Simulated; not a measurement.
**CH₆AlNSi: a spread of methods and bases**

How do the results and run time of CH₆AlNSi respond when the settings are drawn wide?

Method: the settings change from run to run; program: unnamed code, Gaussian basis.

### 1 The relaxed structure

The geometry comes from an earlier relaxation with PBE0-D4 in a triple-zeta def2 set; it is a stationary point, not always the lowest conformer.

10 atoms, charge 0, spin multiplicity 1.

Atoms are counted from 1 here; the program's logs count them from 0.

Bond lengths: C1–N2 1.486 Å, C1–Al4 1.958 Å, C1–H5 1.090 Å, C1–H6 1.091 Å, N2–Si3 1.795 Å, N2–Al4 2.072 Å, N2–H7 1.011 Å, Si3–Al4 2.348 Å, Si3–H8 1.495 Å, Si3–H9 1.490 Å, Al4–H10 1.583 Å. Angles: N2–C1–Al4 72.5°, N2–C1–H5 114.6°, N2–C1–H6 110.7°, Al4–C1–H5 126.6°, Al4–C1–H6 115.4°, H5–C1–H6 110.6°, C1–N2–Si3 113.4°, C1–N2–Al4 64.3°, C1–N2–H7 117.4°, Si3–N2–Al4 74.4°, Si3–N2–H7 125.4°, Al4–N2–H7 146.9°, N2–Si3–Al4 58.2°, N2–Si3–H8 113.2°, N2–Si3–H9 106.1°, Al4–Si3–H8 129.4°, Al4–Si3–H9 123.2°, H8–Si3–H9 107.3° and more.

Coordinates:

```xyz
10

C    -0.8062    0.7806   -0.6701
N     0.1185    0.5156    0.4628
Si    0.2637   -1.2267    0.8711
Al    0.5823   -0.4381   -1.3175
H    -1.8486    0.5318   -0.4716
H    -0.7163    1.8142   -1.0071
H     0.3193    1.2830    1.0898
H    -0.9671   -1.7881    1.5073
H     1.3644   -1.3271    1.8699
H     1.7731   -0.1963   -2.3316
```

### 2 rPW86-PBE/6-31++G**

Set apart from the defaults: D4 dispersion.

Input file in.yaml:

```yaml
crystal:
  periodic: [false, false, false]
  atoms:
    - {symbol: C, position_ang: [-0.806236, 0.780551, -0.670115]}
    - {symbol: N, position_ang: [0.118547, 0.515567, 0.462846]}
    - {symbol: Si, position_ang: [0.263711, -1.226710, 0.871146]}
    - {symbol: Al, position_ang: [0.582323, -0.438131, -1.317499]}
    - {symbol: H, position_ang: [-1.848590, 0.531848, -0.471560]}
    - {symbol: H, position_ang: [-0.716298, 1.814202, -1.007129]}
    - {symbol: H, position_ang: [0.319262, 1.283012, 1.089832]}
    - {symbol: H, position_ang: [-0.967113, -1.788058, 1.507317]}
    - {symbol: H, position_ang: [1.364444, -1.327098, 1.869898]}
    - {symbol: H, position_ang: [1.773051, -0.196283, -2.331636]}
basis:
  gaussian: {orbitals: "6-31++G**"}
hamiltonian: {xc: {name: rPW86-PBE}, dispersion: d4}
```

Command:

```
$ dft run in.yaml --threads 2 --pin off --events-out ev --progress --plain --max-ram 4352MiB
```

The log of the run:

```text
Functional definition: rPW86-PBE
  name "rPW86-PBE"
  cite "Murray, Lee & Langreth, J. Chem. Theory Comput. 5, 2754 (2009) doi:10.1021/ct900365q"
  cite "Perdew, Burke & Ernzerhof, Phys. Rev. Lett. 77, 3865 (1996) doi:10.1103/PhysRevLett.77.3865"
  parent pbe
  exchange = rpw86_x
  correlation = pbe_c
1224 factors; their error is unknown
mean field evaluation 1: about -17101.0804 eV, gradient 8.6e1 eV
mean field evaluation 2: about -16947.2239 eV, gradient 2.1e2 eV
mean field evaluation 4: about -17118.0560 eV, gradient 2.1e1 eV
mean field evaluation 8: about -17119.1670 eV, gradient 1.1e-1 eV
mean field evaluation 16: about -17119.0884 eV, gradient 6.1e-4 eV
mean field -17119.08839236 eV, -629.1148946844 hartree, gradient 3.6e-5 eV, S^2 0.000000; 0 other end points of the search recorded, 0 dependent functions left out
reference -17119.08857369 eV, -629.1149013483 hartree; 23, 23 occupied and 97, 97 virtual orbitals, 1224 factors
Total energy: -17119.34420289 eV, -629.1242955479 hartree
```

Wall time 4.4 s (2 threads of Arm Neoverse V2, shared host).

### 3 r2SCAN50/6-31G*

Options: coordinates scaled by 1.05, a grid of angular degree 23.

Input file in.yaml:

```yaml
crystal:
  periodic: [false, false, false]
  atoms:
    - {symbol: C, position_ang: [-0.846548, 0.819579, -0.703621]}
    - {symbol: N, position_ang: [0.124474, 0.541345, 0.485988]}
    - {symbol: Si, position_ang: [0.276897, -1.288046, 0.914704]}
    - {symbol: Al, position_ang: [0.611439, -0.460037, -1.383373]}
    - {symbol: H, position_ang: [-1.941019, 0.558440, -0.495138]}
    - {symbol: H, position_ang: [-0.752112, 1.904912, -1.057486]}
    - {symbol: H, position_ang: [0.335225, 1.347163, 1.144323]}
    - {symbol: H, position_ang: [-1.015468, -1.877461, 1.582682]}
    - {symbol: H, position_ang: [1.432666, -1.393453, 1.963393]}
    - {symbol: H, position_ang: [1.861703, -0.206097, -2.448218]}
basis:
  gaussian: {orbitals: "6-31G*", final_grid: {core_spheres: 8, valence_spheres: 7, degree: 23}}
hamiltonian: {xc: {name: r2SCAN50}}
output: {forces: true}
```

The command is unchanged.

The log of the run (excerpt; [...] marks lines left out):

```text
Functional definition: r2SCAN50
  name "r2SCAN50"
  cite "Bursch, Neugebauer, Ehlert & Grimme, J. Chem. Phys. 156, 134105 (2022) doi:10.1063/5.0086040"
  cite "Furness, Kaplan, Ning, Perdew & Sun, J. Phys. Chem. Lett. 11, 8208 (2020) doi:10.1021/acs.jpclett.0c02405"
  cite "Furness, Kaplan, Ning, Perdew & Sun, J. Phys. Chem. Lett. 11, 9248 (2020) doi:10.1021/acs.jpclett.0c03077"
  parent r2scan
[...]
804 factors; integrals over basis functions are off by at most 1.1e-3 eV
[...]
mean field -17092.92104400 eV, -628.1532623690 hartree, gradient 9.2e-6 eV, S^2 0.000000; 0 other end points of the search recorded, 0 dependent functions left out
[...]
reference -17092.92105193 eV, -628.1532626603 hartree; 23, 23 occupied and 57, 57 virtual orbitals, 804 factors
Total energy: -17092.92105193 eV, -628.1532626603 hartree
Atom 0 at    -0.846548     0.819579    -0.703621 Å, force     0.450518     0.000095     0.634599 eV/Å
Atom 1 at     0.124474     0.541345     0.485988 Å, force    -0.425717     0.441218    -0.145140 eV/Å
Atom 2 at     0.276897    -1.288046     0.914704 Å, force    -0.186589     1.265620     0.118907 eV/Å
Atom 3 at     0.611439    -0.460037    -1.383373 Å, force    -0.371144     0.911650     1.059785 eV/Å
Atom 4 at    -1.941019     0.558440    -0.495138 Å, force     1.862262     0.434496    -0.232256 eV/Å
Atom 5 at    -0.752112     1.904912    -1.057486 Å, force    -0.081102    -1.779617     0.727412 eV/Å
Atom 6 at     0.335225     1.347163     1.144323 Å, force    -0.559885    -1.673898    -1.356966 eV/Å
Atom 7 at    -1.015468    -1.877461     1.582682 Å, force     1.143279     0.506711    -0.564309 eV/Å
Atom 8 at     1.432666    -1.393453     1.963393 Å, force    -1.030473     0.113381    -0.915000 eV/Å
Atom 9 at     1.861703    -0.206097    -2.448218 Å, force    -0.801148    -0.219655     0.672968 eV/Å
Dipole moment:    -0.046267     0.147648    -0.000876 e Å
```

It took 1.6 s on 2 threads of Arm Neoverse V2, shared host.

Largest force 2.226 eV/Å, dipole 0.74 D.

### 4 LC-wPBE/pcseg-2

Input file in.yaml:

```yaml
crystal:
  periodic: [false, false, false]
  atoms:
    - {symbol: C, position_ang: [-0.806236, 0.780551, -0.670115]}
    - {symbol: N, position_ang: [0.118547, 0.515567, 0.462846]}
    - {symbol: Si, position_ang: [0.263711, -1.226710, 0.871146]}
    - {symbol: Al, position_ang: [0.582323, -0.438131, -1.317499]}
    - {symbol: H, position_ang: [-1.848590, 0.531848, -0.471560]}
    - {symbol: H, position_ang: [-0.716298, 1.814202, -1.007129]}
    - {symbol: H, position_ang: [0.319262, 1.283012, 1.089832]}
    - {symbol: H, position_ang: [-0.967113, -1.788058, 1.507317]}
    - {symbol: H, position_ang: [1.364444, -1.327098, 1.869898]}
    - {symbol: H, position_ang: [1.773051, -0.196283, -2.331636]}
basis:
  gaussian: {orbitals: pcseg-2}
hamiltonian: {xc: {name: LC-wPBE}}
output: {forces: true}
```

The command is unchanged.

The log of the run (excerpt; [...] marks lines left out):

```text
Functional definition: LC-wPBE
  name "LC-wPBE"
  cite "Vydrov & Scuseria, J. Chem. Phys. 125, 234109 (2006) doi:10.1063/1.2409292"
  cite "Heyd & Scuseria, J. Chem. Phys. 120, 7274 (2004) doi:10.1063/1.1668634"
  cite "Ernzerhof & Perdew, J. Chem. Phys. 109, 3313 (1998) doi:10.1063/1.476928"
  cite "Perdew, Burke & Ernzerhof, Phys. Rev. Lett. 77, 3865 (1996) doi:10.1103/PhysRevLett.77.3865"
  parent pbe
[...]
1142 factors; their error is unknown
382 factors; integrals over basis functions are off by at most 3.1e-5 eV
[...]
mean field -17094.02750659 eV, -628.1939241193 hartree, gradient 5.2e-5 eV, S^2 0.000000; 0 other end points of the search recorded, 0 dependent functions left out
[...]
reference -17094.02750660 eV, -628.1939241197 hartree; 23, 23 occupied and 189, 189 virtual orbitals, 1142 factors
Total energy: -17094.02750660 eV, -628.1939241197 hartree
Atom 0 at    -0.806236     0.780551    -0.670115 Å, force     0.109137    -0.157794    -0.155791 eV/Å
Atom 1 at     0.118547     0.515567     0.462846 Å, force     0.065149     0.037964     0.085962 eV/Å
Atom 2 at     0.263711    -1.226710     0.871146 Å, force    -0.019318     0.128623    -0.119164 eV/Å
Atom 3 at     0.582323    -0.438131    -1.317499 Å, force    -0.091572     0.172999     0.314968 eV/Å
Atom 4 at    -1.848590     0.531848    -0.471560 Å, force     0.070424     0.029193     0.012528 eV/Å
Atom 5 at    -0.716298     1.814202    -1.007129 Å, force    -0.009709    -0.069554     0.025568 eV/Å
Atom 6 at     0.319262     1.283012     1.089832 Å, force    -0.047226    -0.109409    -0.083952 eV/Å
Atom 7 at    -0.967113    -1.788058     1.507317 Å, force     0.102581     0.039978    -0.060041 eV/Å
Atom 8 at     1.364444    -1.327098     1.869898 Å, force    -0.067326    -0.021550    -0.083612 eV/Å
Atom 9 at     1.773051    -0.196283    -2.331636 Å, force    -0.112142    -0.050450     0.063534 eV/Å
Dipole moment:    -0.049810     0.163762     0.036694 e Å
```

Run time: 3.9 s. Hardware: 2 threads of Arm Neoverse V2, shared host; peak memory 0.34 GiB.

Largest force 0.371 eV/Å, dipole 0.84 D.

### 5 PBE0/cc-pVTZ-DK

This run has D3(BJ) with three-body dispersion, the search for lower states set to full.

Edit in.yaml of step 4 so:

```diff
@@ -14,4 +14,5 @@
 basis:
-  gaussian: {orbitals: pcseg-2}
-hamiltonian: {xc: {name: LC-wPBE}}
+  gaussian: {orbitals: cc-pVTZ-DK}
+hamiltonian: {xc: {name: PBE0}, dispersion: d3bjatm}
+scf: {lower_state_search: full}
 output: {forces: true}
```

The command is unchanged.

The log of the run (excerpt; [...] marks lines left out):

```text
Functional definition: PBE0
  name "PBE0"
  cite "Adamo & Barone, J. Chem. Phys. 110, 6158 (1999) doi:10.1063/1.478522"
  cite "Perdew, Burke & Ernzerhof, Phys. Rev. Lett. 77, 3865 (1996) doi:10.1103/PhysRevLett.77.3865"
  parent pbe
[...]
1284 factors; their error is unknown
[...]
mean field -17120.23070958 eV, -629.1568740678 hartree, gradient 7.3e-5 eV, S^2 0.000000; 0 other end points of the search recorded, 0 dependent functions left out
[...]
reference -17120.23074476 eV, -629.1568753607 hartree; 23, 23 occupied and 189, 189 virtual orbitals, 1284 factors
Total energy: -17120.42828017 eV, -629.1641346532 hartree
Relativity: scalar
Atom 0 at    -0.806236     0.780551    -0.670115 Å, force    -0.062732     0.049218     0.019260 eV/Å
Atom 1 at     0.118547     0.515567     0.462846 Å, force     0.010894     0.169316     0.010747 eV/Å
Atom 2 at     0.263711    -1.226710     0.871146 Å, force     0.009560    -0.122341     0.011887 eV/Å
Atom 3 at     0.582323    -0.438131    -1.317499 Å, force     0.023659    -0.035276    -0.069696 eV/Å
Atom 4 at    -1.848590     0.531848    -0.471560 Å, force     0.029070     0.002144    -0.007908 eV/Å
Atom 5 at    -0.716298     1.814202    -1.007129 Å, force    -0.002648    -0.029522     0.011869 eV/Å
Atom 6 at     0.319262     1.283012     1.089832 Å, force    -0.016014    -0.021345    -0.012877 eV/Å
Atom 7 at    -0.967113    -1.788058     1.507317 Å, force    -0.032040    -0.010954     0.018337 eV/Å
Atom 8 at     1.364444    -1.327098     1.869898 Å, force     0.024021    -0.001336     0.026021 eV/Å
Atom 9 at     1.773051    -0.196283    -2.331636 Å, force     0.016229     0.000095    -0.007641 eV/Å
Dipole moment:    -0.064329     0.205499     0.055079 e Å
```

It took 5.5 s on 2 threads of Arm Neoverse V2, shared host; peak memory 0.54 GiB.

Largest force 0.170 eV/Å, dipole 1.07 D.

[end of part 1 of 2]
